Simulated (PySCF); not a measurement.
# Ds⁷⁹⁺: ionisation energy in even-tempered 17s11p7d4f4g

Each state of darmstadtium is computed at each level; their differences give the ionisation energy. How far do the methods differ?

The numbers are computed with PySCF 2.14.0 (unrestricted determinants in a Gaussian basis, no spin-orbit coupling in the energies), except any that are marked as measured or tabulated.

## 1. The system

- Element: darmstadtium (Z = 110)
- Basis: an uncontracted even-tempered set (17 s from 15 bohr⁻², ratio 2.5; 11 p from 20 bohr⁻², ratio 2.5; 7 d from 36 bohr⁻², ratio 2.5; 4 f from 91 bohr⁻², ratio 2.7; 4 g from 140 bohr⁻², ratio 2.7)
- Hamiltonian: no relativity, point nucleus
- State 1: Ds⁷⁹⁺: [Ar] 3d10 4s2 4p1, 2P determinant
- Needed too, but not shown: Ds⁷⁸⁺ [Ar] 3d10 4s2 4p2 (3P)
- Methods: UHF, LDA, PBE, PBE0, r2SCAN, M06-L, r2SCAN0, MP2
- Core shells frozen in the correlated runs: outer shells: [Ne] (for Ds⁷⁹⁺)

The outer shells:

Ds79+ [Ar] 3d10 4s2 4p1
```
[Ar] core
3d [↑↓][↑↓][↑↓][↑↓][↑↓]
4s [↑↓]
4p [↑ ][  ][  ]
```

The runs were made by one driver on top of PySCF. The scripts below give each run's settings (the driver also hands on starting orbitals that pick excited configurations), and the logs come from the driver's own runs. The driver starts from symmetry-adapted Hartree-Fock orbitals, holds the occupation by maximum overlap and uses a logarithmic radial grid for functionals, so a plain start would take other cycles.

The integrals over 149 functions and the set-up took 1.1 s of CPU time.

## 2. Ds⁷⁹⁺, method by method

**UHF**

input.py

```python
from pyscf import gto, scf, dft, mp, cc
mol = gto.M(atom="Ds 0 0 0", charge=79, spin=1, symmetry="D2h",
            basis=gto.etbs([(0, 17, 15, 2.5), (1, 11, 20, 2.5), (2, 7, 36, 2.5), (3, 4, 91, 2.7), (4, 4, 140, 2.7)]))
mf = scf.UHF(mol)
mf.irrep_nelec = {'Ag': (6, 6), 'B1g': (1, 1), 'B2g': (1, 1), 'B3g': (1, 1), 'B1u': (2, 2), 'B2u': (3, 2), 'B3u': (2, 2)}
mf.kernel()
```

Log:

```text
damping factor = 0
level_shift factor = 0
DIIS = <class 'pyscf.scf.diis.CDIIS'>
diis_start_cycle = 1
diis_space = 10
diis_damp = 0
SCF conv_tol = 1e-09
SCF conv_tol_grad = None
number electrons alpha = 16  beta = 15
cycle= 1 E= -33036.0760816154  delta_E= -0.0122  |g|= 0.0857  |ddm|= 0.0919
cycle= 2 E= -33036.0764393405  delta_E= -0.000358  |g|= 0.0156  |ddm|= 0.0163
cycle= 3 E= -33036.0764515525  delta_E= -1.22e-05  |g|= 0.00013  |ddm|= 0.00359
cycle= 4 E= -33036.0764515529  delta_E= -4.29e-10  |g|= 1.36e-05  |ddm|= 1.92e-05
converged SCF energy = -33036.0764515529  <S^2> = 0.75122998  2S+1 = 2.0012296
```

It used 21 s of CPU time after the integrals (shared host).

The occupied shells:

| shell | electrons | mean orbital energy (eV) | spread (eV) | rms radius (bohr) |
| --- | --- | --- | --- | --- |
| 1s α | 1 | -152055.5 | 0 | 0.0159 |
| 1s β | 1 | -152051.7 | 0 | 0.0159 |
| 2s α | 1 | -32072.8 | 0 | 0.0616 |
| 2s β | 1 | -32070.6 | 0 | 0.0616 |
| 2p α | 3 | -31362.4 | 2.388 | 0.0527 |
| 2p β | 3 | -31358.8 | 5.000 | 0.0527 |
| 3s α | 1 | -12359.4 | 0 | 0.146 |
| 3s β | 1 | -12356.0 | 0 | 0.146 |
| 3p α | 3 | -12019.1 | 1.825 | 0.138 |
| 3p β | 3 | -12013.9 | 9.303 | 0.138 |
| 3d α | 5 | -11414.3 | 4.264 | 0.119 |
| 3d β | 5 | -11411.8 | 8.057 | 0.119 |
| 4s α | 1 | -6388.2 | 0 | 0.282 |
| 4s β | 1 | -6367.6 | 0 | 0.282 |
| 4p α | 1 | -6253.9 | 0 | 0.271 |

⟨S²⟩ = 0.751, ⟨L²⟩ = 2.00.

Spin-orbit constants on these orbitals (cm⁻¹; bare nucleus, screened nucleus, mean field): 4p 1828000, 1795000, 1775000. To first order in LS coupling the lowest level has J = 1/2 and lies 220 eV below the centre of the term.

A non-relativistic calculation at this Z misses sizeable relativistic shifts. Spin-orbit coupling, absent here, splits the open shell strongly.

**LDA**

input.py, as changed from the run before:

```diff
@@ -3,3 +3,3 @@
             basis=gto.etbs([(0, 17, 15, 2.5), (1, 11, 20, 2.5), (2, 7, 36, 2.5), (3, 4, 91, 2.7), (4, 4, 140, 2.7)]))
-mf = scf.UHF(mol)
+mf = dft.UKS(mol, xc="LDA,VWN")
 mf.irrep_nelec = {'Ag': (6, 6), 'B1g': (1, 1), 'B2g': (1, 1), 'B3g': (1, 1), 'B1u': (2, 2), 'B2u': (3, 2), 'B3u': (2, 2)}
```

Log:

```text
damping factor = 0
level_shift factor = 0
DIIS = <class 'pyscf.scf.diis.CDIIS'>
diis_start_cycle = 1
diis_space = 10
diis_damp = 0
SCF conv_tol = 1e-09
SCF conv_tol_grad = None
number electrons alpha = 16  beta = 15
XC functionals = LDA,VWN
    P. A. M. Dirac.,  Math. Proc. Cambridge Philos. Soc. 26, 376 (1930)
    F. Bloch.,  Z. Phys. 57, 545 (1929)
    S. H. Vosko, L. Wilk, and M. Nusair.,  Can. J. Phys. 58, 1200 (1980)
cycle= 1 E= -33022.8472648036  delta_E= -0.0274  |g|= 0.0804  |ddm|= 0.0883
cycle= 2 E= -33022.8472838507  delta_E= -1.9e-05  |g|= 0.00735  |ddm|= 0.00355
cycle= 3 E= -33022.8472839978  delta_E= -1.47e-07  |g|= 0.000276  |ddm|= 0.00025
cycle= 4 E= -33022.847283998  delta_E= -1.89e-10  |g|= 5.31e-06  |ddm|= 9.53e-06
converged SCF energy = -33022.847283998  <S^2> = 0.75014502  2S+1 = 2.000145
```

It used 1.4 s of CPU time after the integrals (shared host).

**PBE**

input.py

```python
from pyscf import gto, scf, dft, mp, cc
mol = gto.M(atom="Ds 0 0 0", charge=79, spin=1, symmetry="D2h",
            basis=gto.etbs([(0, 17, 15, 2.5), (1, 11, 20, 2.5), (2, 7, 36, 2.5), (3, 4, 91, 2.7), (4, 4, 140, 2.7)]))
mf = dft.UKS(mol, xc="PBE")
mf.irrep_nelec = {'Ag': (6, 6), 'B1g': (1, 1), 'B2g': (1, 1), 'B3g': (1, 1), 'B1u': (2, 2), 'B2u': (3, 2), 'B3u': (2, 2)}
mf.kernel()
```

Log:

```text
damping factor = 0
level_shift factor = 0
DIIS = <class 'pyscf.scf.diis.CDIIS'>
diis_start_cycle = 1
diis_space = 10
diis_damp = 0
SCF conv_tol = 1e-09
SCF conv_tol_grad = None
number electrons alpha = 16  beta = 15
XC functionals = PBE
    J. P. Perdew, K. Burke, and M. Ernzerhof.,  Phys. Rev. Lett. 77, 3865 (1996)
    J. P. Perdew, K. Burke, and M. Ernzerhof.,  Phys. Rev. Lett. 78, 1396 (1997)
    J. P. Perdew, K. Burke, and M. Ernzerhof.,  Phys. Rev. Lett. 77, 3865 (1996)
    J. P. Perdew, K. Burke, and M. Ernzerhof.,  Phys. Rev. Lett. 78, 1396 (1997)
cycle= 1 E= -33036.2353529097  delta_E= -0.0183  |g|= 0.0426  |ddm|= 0.089
cycle= 2 E= -33036.2353629666  delta_E= -1.01e-05  |g|= 0.00228  |ddm|= 0.00269
cycle= 3 E= -33036.2353629906  delta_E= -2.41e-08  |g|= 9.39e-05  |ddm|= 0.00012
cycle= 4 E= -33036.2353629907  delta_E= -5.09e-11  |g|= 6.87e-06  |ddm|= 5.32e-06
converged SCF energy = -33036.2353629907  <S^2> = 0.750235  2S+1 = 2.000235
```

CPU time 1.9 s on a shared host, the integrals not counted.

**PBE0**

input.py

```python
from pyscf import gto, scf, dft, mp, cc
mol = gto.M(atom="Ds 0 0 0", charge=79, spin=1, symmetry="D2h",
            basis=gto.etbs([(0, 17, 15, 2.5), (1, 11, 20, 2.5), (2, 7, 36, 2.5), (3, 4, 91, 2.7), (4, 4, 140, 2.7)]))
mf = dft.UKS(mol, xc="PBE0")
mf.irrep_nelec = {'Ag': (6, 6), 'B1g': (1, 1), 'B2g': (1, 1), 'B3g': (1, 1), 'B1u': (2, 2), 'B2u': (3, 2), 'B3u': (2, 2)}
mf.kernel()
```

Log:

```text
damping factor = 0
level_shift factor = 0
DIIS = <class 'pyscf.scf.diis.CDIIS'>
diis_start_cycle = 1
diis_space = 10
diis_damp = 0
SCF conv_tol = 1e-09
SCF conv_tol_grad = None
number electrons alpha = 16  beta = 15
XC functionals = PBE0
    C. Adamo and V. Barone.,  J. Chem. Phys. 110, 6158 (1999)
    M. Ernzerhof and G. E. Scuseria.,  J. Chem. Phys. 110, 5029 (1999)
cycle= 1 E= -33036.6444923314  delta_E= -0.013  |g|= 0.0381  |ddm|= 0.0804
cycle= 2 E= -33036.6445163858  delta_E= -2.41e-05  |g|= 0.00199  |ddm|= 0.00457
cycle= 3 E= -33036.644516519  delta_E= -1.33e-07  |g|= 0.000153  |ddm|= 0.000352
cycle= 4 E= -33036.6445165196  delta_E= -6.62e-10  |g|= 1.01e-05  |ddm|= 2.64e-05
converged SCF energy = -33036.6445165196  <S^2> = 0.75041033  2S+1 = 2.0004103
```

CPU time 4.8 s on a shared host, the integrals not counted.

**r2SCAN**

input.py

```python
from pyscf import gto, scf, dft, mp, cc
mol = gto.M(atom="Ds 0 0 0", charge=79, spin=1, symmetry="D2h",
            basis=gto.etbs([(0, 17, 15, 2.5), (1, 11, 20, 2.5), (2, 7, 36, 2.5), (3, 4, 91, 2.7), (4, 4, 140, 2.7)]))
mf = dft.UKS(mol, xc="R2SCAN")
mf.irrep_nelec = {'Ag': (6, 6), 'B1g': (1, 1), 'B2g': (1, 1), 'B3g': (1, 1), 'B1u': (2, 2), 'B2u': (3, 2), 'B3u': (2, 2)}
mf.kernel()
```

Log:

```text
damping factor = 0
level_shift factor = 0
DIIS = <class 'pyscf.scf.diis.CDIIS'>
diis_start_cycle = 1
diis_space = 10
diis_damp = 0
SCF conv_tol = 1e-09
SCF conv_tol_grad = None
number electrons alpha = 16  beta = 15
XC functionals = R2SCAN
    J. W. Furness, A. D. Kaplan, J. Ning, J. P. Perdew, and J. Sun.,  J. Phys. Chem. Lett. 11, 8208-8215 (2020)
    J. W. Furness, A. D. Kaplan, J. Ning, J. P. Perdew, and J. Sun.,  J. Phys. Chem. Lett. 11, 9248-9248 (2020)
    J. W. Furness, A. D. Kaplan, J. Ning, J. P. Perdew, and J. Sun.,  J. Phys. Chem. Lett. 11, 8208-8215 (2020)
    J. W. Furness, A. D. Kaplan, J. Ning, J. P. Perdew, and J. Sun.,  J. Phys. Chem. Lett. 11, 9248-9248 (2020)
cycle= 1 E= -33037.1021219438  delta_E= -0.0131  |g|= 0.0463  |ddm|= 0.081
cycle= 2 E= -33037.1021496768  delta_E= -2.77e-05  |g|= 0.00342  |ddm|= 0.00502
cycle= 3 E= -33037.1021498078  delta_E= -1.31e-07  |g|= 0.000336  |ddm|= 0.000337
cycle= 4 E= -33037.1021498086  delta_E= -8.59e-10  |g|= 1.15e-05  |ddm|= 2.71e-05
converged SCF energy = -33037.1021498086  <S^2> = 0.75060087  2S+1 = 2.0006008
```

It used 4.8 s of CPU time after the integrals (shared host).

**M06-L**

input.py

```python
from pyscf import gto, scf, dft, mp, cc
mol = gto.M(atom="Ds 0 0 0", charge=79, spin=1, symmetry="D2h",
            basis=gto.etbs([(0, 17, 15, 2.5), (1, 11, 20, 2.5), (2, 7, 36, 2.5), (3, 4, 91, 2.7), (4, 4, 140, 2.7)]))
mf = dft.UKS(mol, xc="M06L")
mf.irrep_nelec = {'Ag': (6, 6), 'B1g': (1, 1), 'B2g': (1, 1), 'B3g': (1, 1), 'B1u': (2, 2), 'B2u': (3, 2), 'B3u': (2, 2)}
mf.kernel()
```

Log:

```text
damping factor = 0
level_shift factor = 0
DIIS = <class 'pyscf.scf.diis.CDIIS'>
diis_start_cycle = 1
diis_space = 10
diis_damp = 0
SCF conv_tol = 1e-09
SCF conv_tol_grad = None
number electrons alpha = 16  beta = 15
XC functionals = M06L
    Y. Zhao and D. G. Truhlar.,  J. Chem. Phys. 125, 194101 (2006)
    Y. Zhao and D. G. Truhlar.,  J. Chem. Phys. 125, 194101 (2006)
    Y. Zhao and D. G. Truhlar.,  Theor. Chem. Acc. 120, 215 (2008)
cycle= 1 E= -33036.8724563403  delta_E= -0.0142  |g|= 0.194  |ddm|= 0.0929
cycle= 2 E= -33036.8724698082  delta_E= -1.35e-05  |g|= 0.00438  |ddm|= 0.00316
cycle= 3 E= -33036.8724698602  delta_E= -5.2e-08  |g|= 0.000433  |ddm|= 0.000167
cycle= 4 E= -33036.8724698608  delta_E= -5.38e-10  |g|= 1.01e-05  |ddm|= 1.33e-05
converged SCF energy = -33036.8724698608  <S^2> = 0.75053115  2S+1 = 2.0005311
```

It used 4.8 s of CPU time after the integrals (shared host).

**r2SCAN0**

input.py

```python
from pyscf import gto, scf, dft, mp, cc
mol = gto.M(atom="Ds 0 0 0", charge=79, spin=1, symmetry="D2h",
            basis=gto.etbs([(0, 17, 15, 2.5), (1, 11, 20, 2.5), (2, 7, 36, 2.5), (3, 4, 91, 2.7), (4, 4, 140, 2.7)]))
mf = dft.UKS(mol, xc="HYB_MGGA_XC_R2SCAN0")
mf.irrep_nelec = {'Ag': (6, 6), 'B1g': (1, 1), 'B2g': (1, 1), 'B3g': (1, 1), 'B1u': (2, 2), 'B2u': (3, 2), 'B3u': (2, 2)}
mf.kernel()
```

Log:

```text
damping factor = 0
level_shift factor = 0
DIIS = <class 'pyscf.scf.diis.CDIIS'>
diis_start_cycle = 1
diis_space = 10
diis_damp = 0
SCF conv_tol = 1e-09
SCF conv_tol_grad = None
number electrons alpha = 16  beta = 15
XC functionals = HYB_MGGA_XC_R2SCAN0
    M. Bursch, H. Neugebauer, S. Ehlert, and S. Grimme.,  J. Chem. Phys. 156, 134105 (2022)
cycle= 1 E= -33037.3101680256  delta_E= -0.0114  |g|= 0.047  |ddm|= 0.0815
cycle= 2 E= -33037.3102316901  delta_E= -6.37e-05  |g|= 0.00419  |ddm|= 0.00754
cycle= 3 E= -33037.3102322915  delta_E= -6.01e-07  |g|= 0.000358  |ddm|= 0.000768
cycle= 4 E= -33037.3102322934  delta_E= -1.86e-09  |g|= 1.29e-05  |ddm|= 4.21e-05
cycle= 5 E= -33037.3102322933  delta_E= 1.46e-11  |g|= 1.64e-07  |ddm|= 1.1e-06
converged SCF energy = -33037.3102322933  <S^2> = 0.75073239  2S+1 = 2.0007323
```

CPU time 9.3 s on a shared host, the integrals not counted.

**MP2 (outer shells)**

input.py

```python
from pyscf import gto, scf, dft, mp, cc
mol = gto.M(atom="Ds 0 0 0", charge=79, spin=1, symmetry="D2h",
            basis=gto.etbs([(0, 17, 15, 2.5), (1, 11, 20, 2.5), (2, 7, 36, 2.5), (3, 4, 91, 2.7), (4, 4, 140, 2.7)]))
mf = scf.UHF(mol)
mf.irrep_nelec = {'Ag': (6, 6), 'B1g': (1, 1), 'B2g': (1, 1), 'B3g': (1, 1), 'B1u': (2, 2), 'B2u': (3, 2), 'B3u': (2, 2)}
mf.kernel()
mp.UMP2(mf, frozen=5).kernel()
```

This step left no log, only its results.

CPU time 5.1 s on a shared host, the integrals not counted.

With 21 electrons correlated, the MP2 correlation energy is -1.05450 hartree (-0.33639 same spin, -0.71810 opposite spin); the SCS form gives -0.97385. Largest pairs of shells: 3d-3d -0.4126, 3p-3d -0.2198, 4s-4s -0.0841, 3d-4s -0.0739, 3p-3p -0.0609.

Radial density 4πr²ρ of Ds⁷⁹⁺ at UHF:

| r (bohr) | density | spin density |
| --- | --- | --- |
| 0.000217 | 0.545 | 0.000 |
| 0.000365 | 1.49 | 0.000 |
| 0.000613 | 4.00 | 0.000 |
| 0.00103 | 10.3 | 0.000 |
| 0.00174 | 25.0 | 0.001 |
| 0.00292 | 54.6 | 0.004 |
| 0.00491 | 100 | 0.022 |
| 0.00826 | 139 | 0.117 |
| 0.0139 | 137 | 0.480 |
| 0.0234 | 145 | 1.144 |
| 0.0393 | 202 | 0.677 |
| 0.0661 | 165 | 0.462 |
| 0.111 | 178 | 1.936 |
| 0.187 | 52.3 | 1.986 |
| 0.315 | 13.1 | 4.064 |
| 0.529 | 0.163 | 0.026 |

## 3. The energy differences

Ionisation energy: Ds⁷⁸⁺ [Ar] 3d10 4s2 4p2 (3P) → Ds⁷⁹⁺ [Ar] 3d10 4s2 4p1 (2P).

```
                method  value (eV)  less the reference (eV)
                   UHF      6167.8                  -1062.2
                   LDA      6171.9                  -1058.1
                   PBE      6171.2                  -1058.8
                  PBE0      6170.7                  -1059.3
                r2SCAN      6170.6                  -1059.4
                 M06-L      6169.2                  -1060.8
               r2SCAN0      6170.3                  -1059.7
    MP2 (outer shells)      6168.8                  -1061.2
SCS-MP2 (outer shells)      6168.4                  -1061.6
```

Reference: 7230 ± 120 eV (theoretical estimate listed by NIST; NIST Atomic Spectra Database, ionization energies). Spin-orbit coupling is strong in these open shells (close to jj coupling). The scalar numbers leave it out, so it can dominate the gap to the real levels. The calculation is non-relativistic, so it cannot be held against the reference.

The differences also use runs on Ds⁷⁸⁺ [Ar] 3d10 4s2 4p2 (3P), which are not shown here.

## 4. Summary of results

```
                quantity                                                           value
ionisation energy, Ds⁷⁸⁺  UHF 6167.8, MP2 (outer shells) 6168.8 eV; reference 7230 ± 120
```

**Reading.** The methods span 4.109 eV, from UHF (6167.8) to LDA (6171.9). The reference is uncertain or not like for like (spin-orbit coupling or other relativistic terms), so no ranking of close methods is drawn. The basis is finite, and no extrapolation was made.
